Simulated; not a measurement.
# BaTiO3: response to strain, part 2 of 2

BaTiO3 is deformed so: equal xx and yy strain of -2 %. What stress and forces result, by LAPW, PAW and all-electron datasets made for the crystal?

DFT PBE; a database cell (COD). «Crystal datasets» are all-electron PAW datasets made for this crystal.

### 5 Datasets made for this crystal

input.yaml reads:

```yaml
crystal:
  lattice:
    - [3.904418, 0.0, 0.0]
    - [0.0, 2.780309, 2.8458]
    - [0.0, -2.780309, 2.8458]
  atoms:
    - { symbol: Ba, position: [0.0, 0.0, 0.0] }
    - { symbol: Ti, position: [0.5, 0.5079, 0.5079] }
    - { symbol: O, position: [0.0, 0.4921, 0.4921] }
    - { symbol: O, position: [0.5, 0.50251, 0.99371] }
    - { symbol: O, position: [0.5, 0.99371, 0.50251] }
kpoints:
  mp_grid: { grid: [8, 8, 8] }
scf:
  occupations: { method: fermi_dirac, width: 0.05 }
hamiltonian:
  xc: pbe
  pseudopotentials: { kind: all_electron, datasets: crystal }
output:
  forces: true
  stress: true
  eigenvalues: true
  efg: { contact_densities: true }
```

The run is started by

```sh
dft run input.yaml --threads 2 --pin off --max-ram 6144MiB --backend cpu --events-out ev --progress --plain --runs-dir out
```

What it wrote:

```text
hamiltonian.pseudopotentials.datasets: crystal makes datasets for this crystal and solves the spheres of its atoms anew in each pass: cutoff 580.0 eV, the density's 2320.0 eV; for an error of 0.50 meV an atom under PBE, 2.5 meV for the cell; an energy difference from a run of another recipe may be off by several times the error for the cell, under r2SCAN by more, where some 0.1 meV an atom stays at smaller errors; O in spheres of 0.889 Å, 6 of its electrons in bands; Ti in spheres of 1.037 Å, 12 of its electrons in bands; Ba in spheres of 1.376 Å, 10 of its electrons in bands
Ba: output.efg is read without spin–orbit coupling, which moves field gradients at and beside such atoms by some per cent and up to a factor of two; PAW files take it under magnetization.noncollinear and magnetization.spin_orbit
Engine: dft
Pseudopotentials: kind: all_electron
Pseudopotential: Ba, paw, valence charge 10, recommended cutoff 580 eV (normal), Koelling and Harmon's equation, gaussian nucleus
Pseudopotential: Ti, paw, valence charge 12, recommended cutoff 580 eV (normal), Koelling and Harmon's equation, gaussian nucleus
Pseudopotential: O, paw, valence charge 6, recommended cutoff 580 eV (normal), Koelling and Harmon's equation, gaussian nucleus
Functional definition: PBE
  parameter kappa = 0.804
  parameter beta = 0.06672455060314922
  exchange = pbe_x(kappa = kappa, mu = beta*pi^2/3)
  correlation = pbe_c(beta = beta)
Crystal: 5 atoms, lattice volume = 61.785 Å³
Basis set: ecut = 580 eV, 1963 PW (Γ), exchange–correlation on 64×64×64 points (8 copies of the dense FFT grid, shifted against one another)
Bands: 25, of which v1, the nominal top of the filled ones, is band 20 counted from 1 (19 counted from 0)
Symmetry: 4 space group operations
Space group: Amm2 (ITA 38), of the structure as read, at distance tolerance 4.0e-5 Å
k-points: 105 of 512 (time reversal used)
Non-local potential: Ba, projectors of the file, l = 0: 2, l = 1: 2, l = 2: 2, l = 3: 2
Non-local potential: Ti, projectors of the file, l = 0: 2, l = 1: 2, l = 2: 2
Non-local potential: O, projectors of the file, l = 0: 1, l = 1: 2
PAW form: soft (Blöchl's): semilocal exchange-correlation on the pseudo side does not see the compensation charge
PAW one-centre angular grid: Ba, 194 points (default); XC on its mesh's 1851 points in the sphere
PAW one-centre angular grid: Ti, 590 points (default); XC on its mesh's 1857 points in the sphere
PAW one-centre angular grid: O, 110 points (default); XC on its mesh's 1905 points in the sphere
Initial density: superposition of atomic densities (neutral atoms: chi_scale 0, normalization atom)
Initial wavefunctions: pseudopotential atomic-orbital guess
Functional: x = pbe(κ = 0.804, μ = 0.2195149727645171), c = pbe(β = 0.06672455060314922)
iter 1 solved again at ethr=6.68e-2 eV; its pass at ethr=1.00e-1 eV (dr2=2.67e1 eV) is discarded
SCF iter   1: F=—  HF=-250764.927594 eV  |F-HF|=—  |Δ(HF+E_count)|=         —  Δρ=2.07e-1  dr2=2.67e1  ethr=6.68e-2  ⟨swp⟩=2.5  Hψ=13152  notcnv=0
preconditioner: auto → Resta (q_TF=auto, 2.538 Å⁻¹)  ε∞=3.6  [insulator: Δε(μ)=6.002 eV  Ē_g=18.195 eV  σ=0.050 eV  W_gap=1.00  n_scr=18 (ndim 8)  ℏωp=29.1 eV  f_vac=0.000  D(μ)=0.00/eV (n_scr^D=0)  ε∞_Penn≈3.6]
SCF iter   2: F=—  HF=-250759.262909 eV  |F-HF|=—  |Δ(HF+E_count)|=    5.66e0  Δρ=9.74e-2  dr2=3.69e0  ethr=6.67e-2  ⟨swp⟩=4.4  Hψ=7086  notcnv=0  defer=14
SCF iter   3: F=—  HF=-250758.769984 eV  |F-HF|=—  |Δ(HF+E_count)|=   4.93e-1  Δρ=2.99e-2  dr2=5.40e-1  ethr=9.23e-3  ⟨swp⟩=3.4  Hψ=6289  notcnv=0  defer=26
SCF iter   4: F=—  HF=-250758.807254 eV  |F-HF|=—  |Δ(HF+E_count)|=   3.73e-2  Δρ=3.18e-2  dr2=6.98e-1  ethr=1.35e-3  ⟨swp⟩=4.6  Hψ=7159  notcnv=0  defer=10
SCF iter   5: F=—  HF=-250758.723219 eV  |F-HF|=—  |Δ(HF+E_count)|=   8.40e-2  Δρ=1.43e-2  dr2=1.51e-1  ethr=1.35e-3  ⟨swp⟩=2.8  Hψ=5414  notcnv=0  defer=20
iter 6 solved again at ethr=8.36e-6 eV; its pass at ethr=3.77e-4 eV (dr2=3.34e-3 eV) is discarded
SCF iter   6: F=—  HF=-250758.701746 eV  |F-HF|=—  |Δ(HF+E_count)|=   2.15e-2  Δρ=2.50e-3  dr2=3.53e-3  ethr=8.36e-6  ⟨swp⟩=4.2  Hψ=12918  notcnv=0  defer=21
SCF iter   7: F=—  HF=-250758.701602 eV  |F-HF|=—  |Δ(HF+E_count)|=   1.44e-4  Δρ=1.45e-3  dr2=1.32e-3  ethr=8.36e-6  ⟨swp⟩=2.5  Hψ=4829  notcnv=0  defer=9
SCF iter   8: F=—  HF=-250758.701447 eV  |F-HF|=—  |Δ(HF+E_count)|=   1.55e-4  Δρ=6.69e-4  dr2=2.83e-4  ethr=3.30e-6  ⟨swp⟩=2.7  Hψ=5898  notcnv=0  defer=7
SCF iter   9: F=—  HF=-250758.701417 eV  |F-HF|=—  |Δ(HF+E_count)|=   3.00e-5  Δρ=8.96e-5  dr2=5.22e-6  ethr=7.08e-7  ⟨swp⟩=3.1  Hψ=5064  notcnv=0  defer=4
SCF iter  10: F=—  HF=-250758.701320 eV  |F-HF|=—  |Δ(HF+E_count)|=   9.70e-5  Δρ=5.09e-5  dr2=1.91e-6  ethr=1.30e-8  ⟨swp⟩=4.8  Hψ=8115  notcnv=0  defer=2
SCF iter  11: F=—  HF=-250758.701320 eV  |F-HF|=—  |Δ(HF+E_count)|=   1.97e-7  Δρ=2.70e-5  dr2=4.89e-7  ethr=4.79e-9  ⟨swp⟩=3.0  Hψ=5070  notcnv=0  defer=2
SCF iter  12: F=-250758.701320 eV  HF=-250758.701320 eV  |F-HF|=6.34e-9  |Δ(HF+E_count)|=   6.99e-8  Δρ=3.32e-6  dr2=7.39e-9  ethr=1.22e-9  ⟨swp⟩=2.4  Hψ=4787  notcnv=0  defer=2
SCF 1 converged in 12 iterations: F = -250758.701320 eV  dr2 = 7.39e-9
  Residual-converged pass: ⟨swp⟩=5.0  Hψ=9330  notcnv=0  max |occ|·‖R‖ = 6.4e-6 eV (tolerance 6.7e-6 eV)  dr2=1.03e-8  dr2_onsite=3.11e-9  max |Δocc| = 7.0e-13
SCF converged after 12 iterations
Free energy (F): -250758.701320 eV
Harris-Foulkes:  -250758.701320 eV  (|F-HF|=6.34e-9)
Internal energy: -250758.701320 eV  (E = F + TS)
E sigma→0 (E₀):  -250758.701320 eV
Past the cutoff: the bands carry plane waves up to 1.75 times it, of which those up to 1.5 times it add -0.000086 eV an atom, each by itself; the spheres take 0.000094 eV an atom off the energy for waves past 1.75 times it
By the cutoff:   a pressure is off by up to 0.005 GPa (1.2 times the spheres' own share and the shells' term, over an atom's volume, and 0.004 GPa: a bound that held against runs at twice the plane waves)
Past the cutoffs: a stress includes 0.0011 GPa for waves and charges beyond them, in addition to the slope of what the spheres take
In the spheres:  the bands' charges fall short by 4.4e-7 e at most (sound up to 1e-3)
Fermi energy:    13.861435 eV
--- Per-component energies (eV) ---
  The terms above E_closure are by the made datasets' own strengths, without shells solved beside the bands.
--- Forces (eV/Å), atoms counted from 1 ---
  atom   1  Ba     0.00000000     0.00000000     0.10064261
  atom   2  Ti     0.00000000     0.00000000     0.11408932
  atom   3  O      0.00000000    -0.00000000     0.04675588
  atom   4  O     -0.00000000    -0.08575725    -0.13073640
  atom   5  O     -0.00000000     0.08575725    -0.13073640
  max |Σ_I F_I| component: 1.50e-5 eV/Å
--- Stress (GPa, compression-positive) ---
       11.904296      -0.000000       0.000000
       -0.000000      11.353838      -0.000000
        0.000000      -0.000000       5.398669
  P = ⅓ Tr σ = 9.5523 GPa (95.523 kbar)
--- PAW observables at the nuclei: V_zz in 10²¹ V/m², potentials from the cell's mean, atoms counted from 1 ---
  atom   1  Ba V_zz =    -1.332448   η = 0.8622   by run symmetry: allowed
            electrostatic potential = -9628.651139 V   contact ρ = 2065097.985320 e/Å³
  atom   2  Ti V_zz =    -1.609298   η = 0.5470   by run symmetry: allowed
            electrostatic potential = -2530.789250 V   contact ρ = 56839.110001 e/Å³
  atom   3  O  V_zz =    +1.782267   η = 0.0968   by run symmetry: allowed
            electrostatic potential = -628.761858 V   contact ρ = 2157.858674 e/Å³
  atom   4  O  V_zz =    +2.309925   η = 0.1807   by run symmetry: allowed
            electrostatic potential = -628.792060 V   contact ρ = 2157.863016 e/Å³
  atom   5  O  V_zz =    +2.309925   η = 0.1807   by run symmetry: allowed
            electrostatic potential = -628.792060 V   contact ρ = 2157.863016 e/Å³
--- Band table (eV; the first three rows and the last of 105) ---
  k-point 0: bands = ["-43.4825", "-19.7442", "-19.7392", "-19.7252", "-11.6873", "-4.0616", "-3.4275", "-3.3698", "3.0490", "3.1233", "3.1569", "10.5432", "10.6539", "10.6890", "11.5916", "11.6990", "11.7061", "12.6780", "12.7010", "12.8260", "14.7686", "14.8069"]
  k-point 1: bands = ["-43.4823", "-19.7493", "-19.7389", "-19.7284", "-11.6668", "-4.0848", "-3.4152", "-3.3557", "3.0980", "3.1781", "3.1830", "10.3333", "10.5752", "10.6067", "11.4259", "11.5332", "11.5879", "12.3416", "12.5975", "12.6647", "14.8561", "15.1117"]
  k-point 2: bands = ["-43.4819", "-19.7669", "-19.7381", "-19.7310", "-11.6164", "-4.1864", "-3.3996", "-3.2512", "3.1757", "3.2478", "3.3509", "9.7223", "10.3671", "10.4456", "11.1372", "11.2557", "11.3314", "11.6596", "12.3889", "12.4382", "14.9184", "15.7557"]
  k-point 104: bands = ["-43.4787", "-19.8058", "-19.7940", "-19.7779", "-11.3654", "-3.1337", "-3.1317", "-3.0727", "2.2439", "2.3071", "2.3377", "8.3442", "8.9005", "9.0256", "10.4322", "10.5593", "10.6597", "12.8203", "12.8509", "12.8972", "17.2874", "17.3481"]
```

Wall time 76 s (2 threads of Arm Neoverse V1, shared host); peak memory 1.9 GiB.

Result: pressure 9.55 GPa; gap on the k mesh 1.87 eV; largest force 0.156 eV/Å; Vzz Ba1 -1.33 (η = 0.86), Ti2 -1.61 (η = 0.55), O3 1.78 (η = 0.10), O4 2.31 (η = 0.18) (10²¹ V/m²).

### 6 Stress and forces compared

Stress (GPa, compression positive):

```
          method     xx     yy    zz    yz    xz    xy
            LAPW  11.90  11.35  5.40  0.00  0.00  0.00
             PAW  11.91  11.35  5.40  0.00  0.00  0.00
crystal datasets  11.90  11.35  5.40  0.00  0.00  0.00
```

Forces (eV/Å):

```
atom  LAPW x  LAPW y  LAPW z  PAW x   PAW y   PAW z  crystal datasets x  crystal datasets y  crystal datasets z
 Ba1   0.000   0.000   0.101  0.000   0.000   0.101               0.000               0.000               0.101
 Ti2   0.000   0.000   0.114  0.000   0.000   0.113               0.000               0.000               0.114
  O3   0.000   0.000   0.047  0.000   0.000   0.047               0.000               0.000               0.047
  O4   0.000  -0.086  -0.131  0.000  -0.086  -0.130               0.000              -0.086              -0.131
  O5   0.000   0.086  -0.131  0.000   0.086  -0.130               0.000               0.086              -0.131
```

```
          method  pressure (GPa)  gap on the k mesh (eV)  largest force (eV/Å)  Vzz Ba1 (10²¹ V/m²)  Vzz Ti2 (10²¹ V/m²)  Vzz O3 (10²¹ V/m²)  SCF cycles, all passes
            LAPW            9.55                    1.87                 0.156                    –                    –                   –                      13
             PAW            9.55                    1.88                 0.156                -1.33                -1.65                1.87                       6
crystal datasets            9.55                    1.87                 0.156                -1.33                -1.61                1.78                      12
```

### 7 Outcome

The summary covers parts 1 to 2.

| quantity | value |
| --- | --- |
| pressure | LAPW 9.55, PAW 9.55, crystal datasets 9.55 GPa |
| largest shear or deviatoric stress (LAPW) | 4.15 GPa |

What this shows: The largest part of the stress beyond the pressure is 4.15 GPa in size, in the zz component; the atoms are carried along and not relaxed. No run of the undeformed cell stands beside it, so the pressure holds what the given cell had before the change. PAW: stress within 0.01 GPa of LAPW, forces within 1 meV/Å. Crystal datasets: stress within 0.01 GPa of LAPW, forces within 1 meV/Å. Spin-orbit coupling is left out, though the cell holds Ba; in elements this heavy it can shift bands and gaps by tenths of an eV.

These are semilocal Kohn-Sham gaps, which aren't the measured quantity. Such gaps usually fall short of the measured ones.
